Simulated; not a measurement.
# AlGaHO (doublet): one geometry, many settings, part 2 of 2

Gaussian basis; the settings change from run to run. Earlier steps stand in the parts before.

### Step 4. MRCISD+Q(relaxed)(7,5)/STO-3G

in.yaml

```yaml
crystal:
  periodic: [false, false, false]
  atoms:
    - {symbol: Al, position_ang: [0.000000, -0.205088, 2.032524]}
    - {symbol: Ga, position_ang: [0.000000, 0.111802, -0.338783]}
    - {symbol: O, position_ang: [0.000000, -0.204871, -2.144071]}
    - {symbol: H, position_ang: [0.000000, 1.008195, 3.059873]}
basis:
  gaussian: {orbitals: STO-3G}
magnetization: {spin_polarized: false, initial_magnetization: 1}
correlation: {method: fic_mrcisd_q_relaxed, electrons: all, active_space: {window: {electrons: 7, orbitals: 5}}}
```

Started as:

```
$ dft run in.yaml --threads 1 --pin off --events-out ev --progress --plain --max-ram 2393MiB
```

Log:

```text
Functional definition: HF
  name "HF"
  cite "Fock, Z. Phys. 61, 126 (1930) doi:10.1007/BF01340294"
  parent pbe
  exchange = exact_x
  correlation = 0
351 factors; integrals over basis functions are off by at most 1.1e-4 eV
mean field evaluation 1: about -60237.5421 eV, gradient 4.3e1 eV
mean field evaluation 2: about -60237.5734 eV, gradient 4.3e1 eV
mean field evaluation 4: about -60249.7870 eV, gradient 7.4e0 eV
mean field evaluation 8: about -60250.3460 eV, gradient 7.4e-1 eV
mean field evaluation 16: about -60250.3802 eV, gradient 6.2e-2 eV
mean field evaluation 32: about -60250.7890 eV, gradient 4.5e-2 eV
mean field evaluation 64: about -60249.0256 eV, gradient 1.1e1 eV
mean field evaluation 96: about -60251.7358 eV, gradient 7.2e0 eV
mean field evaluation 128: about -60253.0651 eV, gradient 9.6e-2 eV
mean field evaluation 160: about -60253.0853 eV, gradient 1.2e-2 eV
mean field evaluation 192: about -60249.9433 eV, gradient 7.6e0 eV
mean field evaluation 224: about -60253.0280 eV, gradient 7.8e-1 eV
mean field evaluation 256: about -60250.3763 eV, gradient 1.9e-2 eV
mean field evaluation 288: about -60250.9095 eV, gradient 2.5e-6 eV
mean field -60253.08535509 eV, -2214.2600457916 hartree, gradient 2.3e-6 eV, S^2 0.750000; 18 other end points of the search recorded, 0 dependent functions left out
reference -60253.08535509 eV, -2214.2600457916 hartree; 27, 26 occupied and 6, 7 virtual orbitals, 351 factors
state -60255.55002390 eV, -2214.3506206998 hartree
contracted CI cycle   1: correlation 0.00000000 eV, 0.0000000000 hartree, residual 1.19e1 eV
contracted CI cycle   2: correlation -3.01929890 eV, -0.1109571879 hartree, residual 4.04e0 eV
contracted CI cycle   3: correlation -3.51327002 eV, -0.1291102920 hartree, residual 2.29e0 eV
contracted CI cycle   4: correlation -3.65708498 eV, -0.1343953941 hartree, residual 1.23e0 eV
contracted CI cycle   5: correlation -3.69461746 eV, -0.1357746875 hartree, residual 6.81e-1 eV
contracted CI cycle   6: correlation -3.70589342 eV, -0.1361890712 hartree, residual 2.90e-1 eV
contracted CI cycle   7: correlation -3.70803644 eV, -0.1362678258 hartree, residual 1.42e-1 eV
contracted CI cycle   8: correlation -3.70858989 eV, -0.1362881645 hartree, residual 8.20e-2 eV
contracted CI cycle   9: correlation -3.70875616 eV, -0.1362942749 hartree, residual 4.79e-2 eV
contracted CI cycle  10: correlation -3.70881391 eV, -0.1362963974 hartree, residual 3.22e-2 eV
contracted CI cycle  11: correlation -3.70884245 eV, -0.1362974461 hartree, residual 2.39e-2 eV
contracted CI cycle  12: correlation -3.70885824 eV, -0.1362980264 hartree, residual 1.77e-2 eV
contracted CI cycle  13: correlation -3.70886857 eV, -0.1362984061 hartree, residual 1.37e-2 eV
contracted CI cycle  14: correlation -3.70887393 eV, -0.1362986029 hartree, residual 8.57e-3 eV
contracted CI cycle  15: correlation -3.70887580 eV, -0.1362986716 hartree, residual 5.16e-3 eV
contracted CI cycle  16: correlation -3.70887642 eV, -0.1362986945 hartree, residual 3.05e-3 eV
state -60255.55002390 eV, -2214.3506206998 hartree; corrected -60260.00153288 eV, -2214.5142106371 hartree
Total energy: -60260.00153288 eV, -2214.5142106371 hartree
```

Wall time 12 s (1 thread of Arm Neoverse V2, shared host).

From the report: 24 determinants; active occupations 2.00, 2.00, 1.65, 1.00, 0.35.

### Step 5. All runs side by side

```csv
level,correlated,functions,energy (eV),time
CISD/def2-SVP,valence,69,-60967.6551,72 s
"MRCISD+Q(relaxed)(3,8)/STO-3G (mean of several states)",all,33,-60259.5864,43 s
"MRCISD+Q(relaxed)(7,5)/STO-3G",all,33,-60260.0015,12 s
```

### Step 6. Outcome

What follows sums up all 2 parts.

```
quantity                                value
    runs                                    3
quickest  MRCISD+Q(relaxed)(7,5)/STO-3G, 12 s
 slowest                  CISD/def2-SVP, 72 s
```

Total energies in different bases, with other cores or another treatment of relativity can't be set against each other. CISD/def2-SVP took 6 times as long as MRCISD+Q(relaxed)(7,5)/STO-3G; the jobs differ in more than the method.
